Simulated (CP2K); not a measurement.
Runs of CP2K 2026.2 on GdO. It takes space group F-43m (No. 216, cubic). Conventional cell: a = 5.400 Å, b = 5.400 Å, c = 5.400 Å, α = 90.00°, β = 90.00°, γ = 90.00°. Gd (site symmetry -43m) is surrounded by 4 O at 2.34 Å. O (site symmetry -43m) is surrounded by 4 Gd at 2.34 Å. 

```tsv
task	level	potentials or basis	smearing	EPS_DEFAULT	NGRIDS	points a segment of the path (NPOINTS)	bands added on the path	CUTOFF of the grids	pressure (GPa)	moment (μB)
band structure	r2SCAN	POTENTIAL_UZH Gd GTH-SCAN-q18, O GTH-SCAN-q6; DZVP-MOLOPT-SR-GTH, DZVP-MOLOPT-SCAN-GTH basis	fermi-dirac 0.1 eV	1.0E-9	4	8	2	850 Ry	(a)	7.97
band structure	LDA	GTH_POTENTIALS Gd GTH-PADE-q18, O GTH-PADE-q6; DZVP-MOLOPT-SR-GTH, DZVP-MOLOPT-PBE-GTH basis	fermi-dirac 0.05 eV	1.0E-9	4	10	2	600 Ry	-6.5	7.88
band structure	PBE	GTH_POTENTIALS Gd GTH-PBE-q18; POTENTIAL_UZH O GTH-PBE-q6; DZVP-MOLOPT-SR-GTH, DZVP-MOLOPT-PBE-GTH basis	fermi-dirac 0.01 eV	1.0E-9	4	8	2	600 Ry	0.4	7.96
band structure	PBEsol	GTH_POTENTIALS Gd GTH-PBE-q18; POTENTIAL_UZH O GTH-PBE-q6; DZVP-MOLOPT-SR-GTH, DZVP-MOLOPT-PBE-GTH basis	fermi-dirac 0.1 eV	1.0E-9	5	10	6	600 Ry	-3.0	7.94
```

Alike in all rows: spin collinear, ferromagnetic start; cell as given; k mesh 9 × 9 × 9.

Q: Estimate the missing entries.

A: (a) -1.4.

Caveats: the basis of atomic orbitals isn't converged, which shifts pressures, moduli and gaps; a cell with one magnetic atom can't hold antiferromagnetic order, which such compounds often take; the potentials were made for another functional, which shifts forces and pressure (some runs).

Wall time of the runs with 2 atoms in the input: LDA band structure, 6.9 min; PBEsol band structure, 7.4 min; PBE band structure, 12 min; r2SCAN band structure, 17 min. They ran on 4 threads of Arm Neoverse N1. Launch command: `OMP_NUM_THREADS=4 cp2k.psmp -i gdo_bands.inp -o gdo_bands.out`. Each time covers all that its run computed. The hosts were shared, so the times are rough.
